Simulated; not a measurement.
# C₂H₃BCl₂: one molecule under many settings

How do the results and run time of C₂H₃BCl₂ respond when the settings are drawn wide?

Program: an electronic-structure code, Gaussian basis. Level of theory: the settings change from run to run. These are calculated values, not measurements.

## (1) The molecule

An earlier PBE0-D4 in a triple-zeta def2 set relaxation fixed the geometry.

SMILES `ClB1CC1Cl`, 8 atoms, charge 0, spin multiplicity 1.

Atoms are counted from 1 here; the program's logs count them from 0.

Bond lengths: Cl1–B2 1.708 Å, B2–C3 1.516 Å, B2–C4 1.521 Å, C3–C4 1.550 Å, C3–H6 1.086 Å, C3–H7 1.088 Å, C4–Cl5 1.759 Å, C4–H8 1.084 Å. Angles: Cl1–B2–C3 149.6°, Cl1–B2–C4 147.9°, C3–B2–C4 61.4°, B2–C3–C4 59.5°, B2–C3–H6 123.4°, B2–C3–H7 117.9°, C4–C3–H6 114.6°, C4–C3–H7 118.0°, H6–C3–H7 113.0°, B2–C4–C3 59.1°, B2–C4–Cl5 119.2°, B2–C4–H8 123.0°, C3–C4–Cl5 118.9°, C3–C4–H8 115.3°, Cl5–C4–H8 111.6°.

## (2) HF/cc-pVDZ

Options: atoms shaken by 0.15 Å, high accuracy.

Input file in.yaml:

```yaml
crystal:
  periodic: [false, false, false]
  atoms:
    - {symbol: Cl, position_ang: [-2.607703, 0.412448, 0.861569]}
    - {symbol: B, position_ang: [-0.717267, -0.201893, 0.514168]}
    - {symbol: C, position_ang: [0.539513, 0.257426, 0.638027]}
    - {symbol: C, position_ang: [0.503705, -0.244854, -0.814457]}
    - {symbol: Cl, position_ang: [0.540406, 0.958133, -1.865441]}
    - {symbol: H, position_ang: [0.921070, -1.121591, 1.155236]}
    - {symbol: H, position_ang: [1.095630, 0.830150, 0.991002]}
    - {symbol: H, position_ang: [0.178645, -1.297035, -1.355483]}
basis:
  gaussian: {orbitals: cc-pVDZ}
hamiltonian: {xc: {name: HF}}
accuracy: high
```

Launch:

```bash
dft run in.yaml --threads 2 --pin off --events-out ev --progress --plain --max-ram 4352MiB
```

What it wrote:

```text
Functional definition: HF
  name "HF"
  cite "Fock, Z. Phys. 61, 126 (1930) doi:10.1007/BF01340294"
  parent pbe
  exchange = exact_x
  correlation = 0
2185 factors; integrals over basis functions are off by at most 3.5e-9 eV
mean field evaluation 1: about -27777.8554 eV, gradient 2.5e1 eV
mean field evaluation 2: about -27778.0276 eV, gradient 2.5e1 eV
mean field evaluation 4: about -27780.3664 eV, gradient 3.1e0 eV
mean field evaluation 8: about -27780.4330 eV, gradient 2.8e-1 eV
mean field evaluation 16: about -27780.4340 eV, gradient 1.7e-8 eV
mean field -27780.43404578 eV, -1020.9121209278 hartree, gradient 1.7e-8 eV, S^2 0.000000; 0 other end points of the search recorded, 0 dependent functions left out
reference -27780.43404578 eV, -1020.9121209278 hartree; 27, 27 occupied and 66, 66 virtual orbitals, 2185 factors
Total energy: -27780.43404578 eV, -1020.9121209278 hartree
```

Run time: 1.9 s. Hardware: 2 threads of AMD EPYC 7B13, shared host.

## (3) B2GP-PLYP/def2-TZVPD

This run has unrestricted orbitals, atoms shaken by 0.08 Å, finite nuclei.

Input file in.yaml:

```yaml
crystal:
  periodic: [false, false, false]
  atoms:
    - {symbol: Cl, position_ang: [-2.330366, 0.535832, 0.910549]}
    - {symbol: B, position_ang: [-0.807820, 0.011753, 0.406960]}
    - {symbol: C, position_ang: [0.609809, -0.092409, 0.670831]}
    - {symbol: C, position_ang: [0.113780, -0.082525, -0.733163]}
    - {symbol: Cl, position_ang: [0.386411, 1.239350, -1.869464]}
    - {symbol: H, position_ang: [1.080983, -0.979482, 0.951171]}
    - {symbol: H, position_ang: [0.993421, 0.841732, 0.933532]}
    - {symbol: H, position_ang: [0.301467, -1.112322, -1.229913]}
basis:
  gaussian: {orbitals: def2-TZVPD, nuclear_model: gaussian}
magnetization: {spin_polarized: true, initial_magnetization: 0}
hamiltonian: {xc: {name: B2GP-PLYP}}
```

Same command.

What it wrote (excerpt; [...] marks lines left out):

```text
Functional definition: B2GP-PLYP
  name "B2GP-PLYP"
  cite "Karton, Tarnopolsky, Lamère, Schatz & Martin, J. Phys. Chem. A 112, 12868 (2008) doi:10.1021/jp801805p"
  cite "Becke, Phys. Rev. A 38, 3098 (1988) doi:10.1103/PhysRevA.38.3098"
  cite "Lee, Yang & Parr, Phys. Rev. B 37, 785 (1988) doi:10.1103/PhysRevB.37.785"
[...]
1461 factors; integrals over basis functions are off by at most 8.6e-4 eV
[...]
mean field -27823.58408495 eV, -1022.4978556194 hartree, gradient 4.4e-6 eV, S^2 0.000000; 0 other end points of the search recorded, 0 dependent functions left out
13 core orbitals not correlated: weight in the atoms' cores, before any rotation towards them, 1.000 or more for the frozen orbitals, at most 0.000 for the correlated occupied ones
reference -27823.58422914 eV, -1022.4978609181 hartree; 14, 14 occupied and 203, 203 virtual orbitals, 1461 factors
second order -24.80608549 eV of doubles, -0.00000000 eV of singles
Total energy: -27832.51441992 eV, -1022.8260393761 hartree
```

Run time: 12 s. Hardware: 2 threads of AMD EPYC 7B13, shared host; peak memory 0.83 GiB.

⟨S²⟩ 0.000.

## (4) BHLYP/def2-mTZVPP

Options: charge +1, multiplicity 2, D3(BJ) with three-body dispersion, the search for lower states set to light.

Input file in.yaml:

```yaml
crystal:
  periodic: [false, false, false]
  atoms:
    - {symbol: Cl, position_ang: [-2.473608, 0.378090, 0.885926]}
    - {symbol: B, position_ang: [-0.888562, 0.008844, 0.368878]}
    - {symbol: C, position_ang: [0.595974, -0.074272, 0.662903]}
    - {symbol: C, position_ang: [0.073186, -0.200354, -0.790518]}
    - {symbol: Cl, position_ang: [0.361630, 1.120564, -1.915193]}
    - {symbol: H, position_ang: [1.079378, -0.967112, 1.048313]}
    - {symbol: H, position_ang: [1.111647, 0.842151, 0.942591]}
    - {symbol: H, position_ang: [0.232357, -1.164910, -1.258601]}
basis:
  gaussian: {orbitals: def2-mTZVPP}
total_charge: 1
magnetization: {spin_polarized: true, initial_magnetization: 1}
hamiltonian: {xc: {name: BHLYP}, dispersion: d3bjatm}
scf: {lower_state_search: light}
output: {forces: true}
```

Launched as before.

What it wrote (excerpt; [...] marks lines left out):

```text
Functional definition: BHLYP
  name "BHLYP"
  cite "Becke, J. Chem. Phys. 98, 1372 (1993) doi:10.1063/1.464304"
  cite "Becke, Phys. Rev. A 38, 3098 (1988) doi:10.1103/PhysRevA.38.3098"
  cite "Lee, Yang & Parr, Phys. Rev. B 37, 785 (1988) doi:10.1103/PhysRevB.37.785"
[...]
1153 factors; integrals over basis functions are off by at most 1.0e-3 eV
[...]
mean field -27834.14198355 eV, -1022.8858512365 hartree, gradient 3.3e-5 eV, S^2 0.758000; 2 other end points of the search recorded, 0 dependent functions left out
[...]
reference -27834.14215313 eV, -1022.8858574682 hartree; 27, 26 occupied and 99, 100 virtual orbitals, 1153 factors
Total energy: -27834.41866960 eV, -1022.8960192612 hartree
Atom 0 at    -2.473608     0.378090     0.885926 Å, force     1.573159    -0.446292    -0.880305 eV/Å
Atom 1 at    -0.888562     0.008844     0.368878 Å, force    -3.573070     1.048383     3.787942 eV/Å
Atom 2 at     0.595974    -0.074272     0.662903 Å, force    -0.162252    -0.205071    -1.469667 eV/Å
Atom 3 at     0.073186    -0.200354    -0.790518 Å, force     4.652160     0.672050    -2.071430 eV/Å
Atom 4 at     0.361630     1.120564    -1.915193 Å, force    -0.777116    -1.033543     0.924471 eV/Å
Atom 5 at     1.079378    -0.967112     1.048313 Å, force    -0.468363    -0.126597    -0.166446 eV/Å
Atom 6 at     1.111647     0.842151     0.942591 Å, force    -0.486219     0.101307    -0.143305 eV/Å
Atom 7 at     0.232357    -1.164910    -1.258601 Å, force    -0.758300    -0.010236     0.018739 eV/Å
Dipole moment:     0.354465    -0.384347     0.185816 e Å
```

Wall time 7 s (2 threads of AMD EPYC 7B13, shared host).

Largest force 5.312 eV/Å, ⟨S²⟩ 0.758.

## (5) SPW92/def2-mTZVP

in.yaml: that of step 4 with these lines changed.

```diff
@@ -12,7 +12,3 @@
 basis:
-  gaussian: {orbitals: def2-mTZVPP}
-total_charge: 1
-magnetization: {spin_polarized: true, initial_magnetization: 1}
-hamiltonian: {xc: {name: BHLYP}, dispersion: d3bjatm}
-scf: {lower_state_search: light}
-output: {forces: true}
+  gaussian: {orbitals: def2-mTZVP}
+hamiltonian: {xc: {name: SPW92}}
```

Same command.

What it wrote:

```text
Functional definition: SPW92
  name "SPW92"
  cite "Dirac, Proc. Camb. Phil. Soc. 26, 376 (1930) doi:10.1017/S0305004100016108"
  cite "Slater, Phys. Rev. 81, 385 (1951) doi:10.1103/PhysRev.81.385"
  cite "Perdew & Wang, Phys. Rev. B 45, 13244 (1992) doi:10.1103/PhysRevB.45.13244"
  exchange = slater_x
  correlation = pw_c
1132 factors; their error is unknown
mean field evaluation 1: about -27721.8696 eV, gradient 8.0e1 eV
mean field evaluation 2: about -27666.2536 eV, gradient 1.5e2 eV
mean field evaluation 4: about -27736.6923 eV, gradient 1.4e1 eV
mean field evaluation 8: about -27737.1514 eV, gradient 2.1e-1 eV
mean field evaluation 16: about -27737.1059 eV, gradient 9.3e-4 eV
mean field -27737.10588833 eV, -1019.3198405104 hartree, gradient 3.1e-5 eV, S^2 0.000000; 0 other end points of the search recorded, 0 dependent functions left out
reference -27737.10592485 eV, -1019.3198418527 hartree; 27, 27 occupied and 83, 83 virtual orbitals, 1132 factors
Total energy: -27737.10592485 eV, -1019.3198418527 hartree
```

Run time: 0.75 s. Hardware: 2 threads of AMD EPYC 7B13, shared host.

## (6) SPW92/aug-cc-pVDZ

Set apart from the defaults: density fitting with def2-universal-jkfit.

in.yaml: that of step 5 with these lines changed.

```diff
@@ -12,3 +12,4 @@
 basis:
-  gaussian: {orbitals: def2-mTZVP}
+  gaussian: {orbitals: aug-cc-pVDZ, fitting: {mean_field: def2-universal-jkfit}}
 hamiltonian: {xc: {name: SPW92}}
+output: {forces: true}
```

The command is unchanged.

What it wrote (excerpt; [...] marks lines left out):

```text
Functional definition: SPW92
  name "SPW92"
  cite "Dirac, Proc. Camb. Phil. Soc. 26, 376 (1930) doi:10.1017/S0305004100016108"
  cite "Slater, Phys. Rev. 81, 385 (1951) doi:10.1103/PhysRev.81.385"
  cite "Perdew & Wang, Phys. Rev. B 45, 13244 (1992) doi:10.1103/PhysRevB.45.13244"
[...]
535 factors; integrals over basis functions are off by at most 2.1e-1 eV
[...]
mean field -27736.29161784 eV, -1019.2899166219 hartree, gradient 4.4e-5 eV, S^2 0.000000; 0 other end points of the search recorded, 0 dependent functions left out
[...]
reference -27736.29169367 eV, -1019.2899194088 hartree; 27, 27 occupied and 123, 123 virtual orbitals, 535 factors
Total energy: -27736.29169367 eV, -1019.2899194088 hartree
Atom 0 at    -2.473608     0.378090     0.885926 Å, force    -0.149358     0.060482     0.049819 eV/Å
Atom 1 at    -0.888562     0.008844     0.368878 Å, force     0.037028    -0.019836     0.009797 eV/Å
Atom 2 at     0.595974    -0.074272     0.662903 Å, force    -0.505183    -0.020510    -0.385357 eV/Å
Atom 3 at     0.073186    -0.200354    -0.790518 Å, force    -0.088773     0.326353     0.363599 eV/Å
Atom 4 at     0.361630     1.120564    -1.915193 Å, force     0.039803     0.185355    -0.129559 eV/Å
Atom 5 at     1.079378    -0.967112     1.048313 Å, force     0.287771    -0.480934     0.199686 eV/Å
Atom 6 at     1.111647     0.842151     0.942591 Å, force     0.271232     0.515077     0.174978 eV/Å
Atom 7 at     0.232357    -1.164910    -1.258601 Å, force     0.107480    -0.565986    -0.282962 eV/Å
Dipole moment:     0.098188    -0.280029     0.243762 e Å
```

Wall time 1.3 s (2 threads of AMD EPYC 7B13, shared host).

Largest force 0.642 eV/Å, dipole 1.84 D.

## (7) rPW86-PBE/6-31G

Options: density fitting with def2-universal-jkfit, D3(BJ) with three-body dispersion.

in.yaml: that of step 6 with these lines changed.

```diff
@@ -12,4 +12,4 @@
 basis:
-  gaussian: {orbitals: aug-cc-pVDZ, fitting: {mean_field: def2-universal-jkfit}}
-hamiltonian: {xc: {name: SPW92}}
+  gaussian: {orbitals: 6-31G, fitting: {mean_field: def2-universal-jkfit}}
+hamiltonian: {xc: {name: rPW86-PBE}, dispersion: d3bjatm}
 output: {forces: true}
```

The command is unchanged.

What it wrote (excerpt; [...] marks lines left out):

```text
Functional definition: rPW86-PBE
  name "rPW86-PBE"
  cite "Murray, Lee & Langreth, J. Chem. Theory Comput. 5, 2754 (2009) doi:10.1021/ct900365q"
  cite "Perdew, Burke & Ernzerhof, Phys. Rev. Lett. 77, 3865 (1996) doi:10.1103/PhysRevLett.77.3865"
  parent pbe
[...]
535 factors; integrals over basis functions are off by at most 3.6e-2 eV
[...]
mean field -27868.41752600 eV, -1024.1454541887 hartree, gradient 1.6e-5 eV, S^2 0.000000; 0 other end points of the search recorded, 0 dependent functions left out
[...]
reference -27868.41761040 eV, -1024.1454572901 hartree; 27, 27 occupied and 32, 32 virtual orbitals, 535 factors
Total energy: -27868.61483920 eV, -1024.1527053151 hartree
Atom 0 at    -2.473608     0.378090     0.885926 Å, force    -1.474017     0.381938     0.485162 eV/Å
Atom 1 at    -0.888562     0.008844     0.368878 Å, force     0.787099    -0.431786    -0.258629 eV/Å
Atom 2 at     0.595974    -0.074272     0.662903 Å, force     0.299729    -0.000456     0.439751 eV/Å
Atom 3 at     0.073186    -0.200354    -0.790518 Å, force    -0.385248    -1.494196     0.768921 eV/Å
Atom 4 at     0.361630     1.120564    -1.915193 Å, force     0.404322     1.747154    -1.613742 eV/Å
Atom 5 at     1.079378    -0.967112     1.048313 Å, force     0.173312    -0.175775     0.152201 eV/Å
Atom 6 at     1.111647     0.842151     0.942591 Å, force     0.186811     0.196653     0.143504 eV/Å
Atom 7 at     0.232357    -1.164910    -1.258601 Å, force     0.007992    -0.223533    -0.117168 eV/Å
Dipole moment:     0.157311    -0.310901     0.255714 e Å
```

Run time: 1.9 s. Hardware: 2 threads of AMD EPYC 7B13, shared host.

Largest force 2.413 eV/Å, dipole 2.08 D.

## (8) PBEsol/def2-mTZVP

This run has charge +1, multiplicity 2.

in.yaml: that of step 7 with these lines changed.

```diff
@@ -12,4 +12,6 @@
 basis:
-  gaussian: {orbitals: 6-31G, fitting: {mean_field: def2-universal-jkfit}}
-hamiltonian: {xc: {name: rPW86-PBE}, dispersion: d3bjatm}
+  gaussian: {orbitals: def2-mTZVP}
+total_charge: 1
+magnetization: {spin_polarized: true, initial_magnetization: 1}
+hamiltonian: {xc: {name: PBEsol}}
 output: {forces: true}
```

Same command.

What it wrote (excerpt; [...] marks lines left out):

```text
Functional definition: PBEsol
  name "PBEsol"
  cite "Perdew et al., Phys. Rev. Lett. 100, 136406 (2008) doi:10.1103/PhysRevLett.100.136406"
  cite "Perdew, Burke & Ernzerhof, Phys. Rev. Lett. 77, 3865 (1996) doi:10.1103/PhysRevLett.77.3865"
  parent pbesol
[...]
1132 factors; their error is unknown
[...]
mean field -27772.31890499 eV, -1020.6138950044 hartree, gradient 3.7e-5 eV, S^2 0.750864; 2 other end points of the search recorded, 0 dependent functions left out
[...]
reference -27772.31894330 eV, -1020.6138964123 hartree; 27, 26 occupied and 83, 84 virtual orbitals, 1132 factors
Total energy: -27772.31894330 eV, -1020.6138964123 hartree
Atom 0 at    -2.473608     0.378090     0.885926 Å, force     1.043247    -0.273430    -0.541953 eV/Å
Atom 1 at    -0.888562     0.008844     0.368878 Å, force    -3.063499     0.666049     2.602102 eV/Å
Atom 2 at     0.595974    -0.074272     0.662903 Å, force    -0.168536    -0.150200    -1.654778 eV/Å
Atom 3 at     0.073186    -0.200354    -0.790518 Å, force     3.425094     0.868894    -0.857637 eV/Å
Atom 4 at     0.361630     1.120564    -1.915193 Å, force    -0.516450    -0.502679     0.382481 eV/Å
Atom 5 at     1.079378    -0.967112     1.048313 Å, force    -0.099654    -0.590101     0.163045 eV/Å
Atom 6 at     1.111647     0.842151     0.942591 Å, force    -0.096560     0.573641     0.176753 eV/Å
Atom 7 at     0.232357    -1.164910    -1.258601 Å, force    -0.523641    -0.592175    -0.270012 eV/Å
Dipole moment:     0.289759    -0.344716     0.224200 e Å
```

Wall time 3.1 s (2 threads of AMD EPYC 7B13, shared host).

Largest force 4.074 eV/Å, ⟨S²⟩ 0.751.

## (9) CCSD/def2-mTZVPP

Set apart from the defaults: multiplicity 3.

in.yaml: that of step 8 with these lines changed.

```diff
@@ -12,6 +12,5 @@
 basis:
-  gaussian: {orbitals: def2-mTZVP}
-total_charge: 1
-magnetization: {spin_polarized: true, initial_magnetization: 1}
-hamiltonian: {xc: {name: PBEsol}}
-output: {forces: true}
+  gaussian: {orbitals: def2-mTZVPP}
+magnetization: {spin_polarized: true, initial_magnetization: 2}
+hamiltonian: {xc: {name: HF}}
+correlation: {method: ccsd}
```

The command is unchanged.

What it wrote (excerpt; [...] marks lines left out):

```text
Functional definition: HF
  name "HF"
  cite "Fock, Z. Phys. 61, 126 (1930) doi:10.1007/BF01340294"
  parent pbe
[...]
1153 factors; integrals over basis functions are off by at most 1.0e-3 eV
[...]
mean field -27784.44888778 eV, -1021.0596636501 hartree, gradient 1.5e-6 eV, S^2 2.026680; 5 other end points of the search recorded, 0 dependent functions left out
determinant -27784.44888778 eV, -1021.0596636501 hartree, with singles and doubles -27803.95776600 eV, -1021.7766017010 hartree
determinant -27783.08600419 eV, -1021.0095786018 hartree, with singles and doubles -27802.60858599 eV, -1021.7270202501 hartree
determinant -27781.29433525 eV, -1020.9437359828 hartree, with singles and doubles -27801.34354900 eV, -1021.6805309982 hartree
13 core orbitals not correlated: weight in the atoms' cores, before any rotation towards them, 1.000 or more for the frozen orbitals, at most 0.000 for the correlated occupied ones
reference -27784.44888778 eV, -1021.0596636501 hartree; 15, 13 occupied and 98, 100 virtual orbitals, 1153 factors
second order -18.24702805 eV of doubles, -0.00000000 eV of singles
cycle   1  -19.50973017 eV  change   -8.5e-4 eV  update   5.1e-3
[...]
cycle  10  -19.51602712 eV  change   -2.8e-5 eV  update   2.7e-5
Total energy: -27803.96491490 eV, -1021.7768644184 hartree
```

Run time: 62 s. Hardware: 2 threads of AMD EPYC 7B13, shared host; peak memory 1.6 GiB.

⟨S²⟩ 2.027, T1 0.026.

## (10) PBE0/def2-TZVP

Options: D4 dispersion.

in.yaml: that of step 9 with these lines changed.

```diff
@@ -12,5 +12,3 @@
 basis:
-  gaussian: {orbitals: def2-mTZVPP}
-magnetization: {spin_polarized: true, initial_magnetization: 2}
-hamiltonian: {xc: {name: HF}}
-correlation: {method: ccsd}
+  gaussian: {orbitals: def2-TZVP}
+hamiltonian: {xc: {name: PBE0}, dispersion: d4}
```

The command is unchanged.

What it wrote:

```text
Functional definition: PBE0
  name "PBE0"
  cite "Adamo & Barone, J. Chem. Phys. 110, 6158 (1999) doi:10.1063/1.478522"
  cite "Perdew, Burke & Ernzerhof, Phys. Rev. Lett. 77, 3865 (1996) doi:10.1103/PhysRevLett.77.3865"
  parent pbe
  parameter a = 0.25
  parameter kappa = 0.804
  parameter beta = 0.06672455060314922
  exchange = (1 - a)*pbe_x(kappa = kappa, mu = beta*pi^2/3) + a*exact_x
  correlation = pbe_c(beta = beta)
1197 factors; their error is unknown
mean field evaluation 1: about -27826.1722 eV, gradient 5.8e1 eV
mean field evaluation 2: about -27817.4173 eV, gradient 8.0e1 eV
mean field evaluation 4: about -27834.0966 eV, gradient 4.3e0 eV
mean field evaluation 8: about -27834.1354 eV, gradient 3.5e-2 eV
mean field evaluation 16: about -27834.1984 eV, gradient 1.0e-4 eV
mean field -27834.19843088 eV, -1022.8879256376 hartree, gradient 2.6e-5 eV, S^2 0.000000; 0 other end points of the search recorded, 0 dependent functions left out
reference -27834.19845989 eV, -1022.8879267036 hartree; 27, 27 occupied and 158, 158 virtual orbitals, 1197 factors
Total energy: -27834.36409350 eV, -1022.8940136266 hartree
```

Run time: 2.7 s. Hardware: 2 threads of AMD EPYC 7B13, shared host.

## (11) All runs side by side

```csv
level,charge,multiplicity,geometry,functions,energy (eV),time
HF/cc-pVDZ,0,1,shaken,93,-27780.434,1.9 s
B2GP-PLYP/def2-TZVPD,0,1,shaken,230,-27832.514,12 s
BHLYP/def2-mTZVPP,1,2,relaxed,126,-27834.419,7 s
SPW92/def2-mTZVP,0,1,relaxed,110,-27737.106,0.75 s
SPW92/aug-cc-pVDZ,0,1,relaxed,150,-27736.292,1.3 s
rPW86-PBE/6-31G,0,1,relaxed,59,-27868.615,1.9 s
PBEsol/def2-mTZVP,1,2,relaxed,110,-27772.319,3.1 s
CCSD/def2-mTZVPP,0,3,relaxed,126,-27803.965,62 s
PBE0/def2-TZVP,0,1,relaxed,185,-27834.364,2.7 s
```

## (12) Results

```
                                         quantity                     value
                                             runs                         9
                                         quickest  SPW92/def2-mTZVP, 0.75 s
                                          slowest    CCSD/def2-mTZVPP, 62 s
spread of total energies, same state and geometry                  132.3 eV
                  dipole, same state and geometry            1.84 to 2.08 D
```

In words: Run time spans a factor of 83, from SPW92/def2-mTZVP to CCSD/def2-mTZVPP. The jobs differ in tasks and options as well as level. Total energies at one charge and spin differ by 132 eV between levels, so only differences within one level mean anything. At the PBE0-D4/def2-TZVP geometry and in the same state, runs without warnings or point charges leave forces up to 2.41 eV/Å (rPW86-PBE/6-31G).
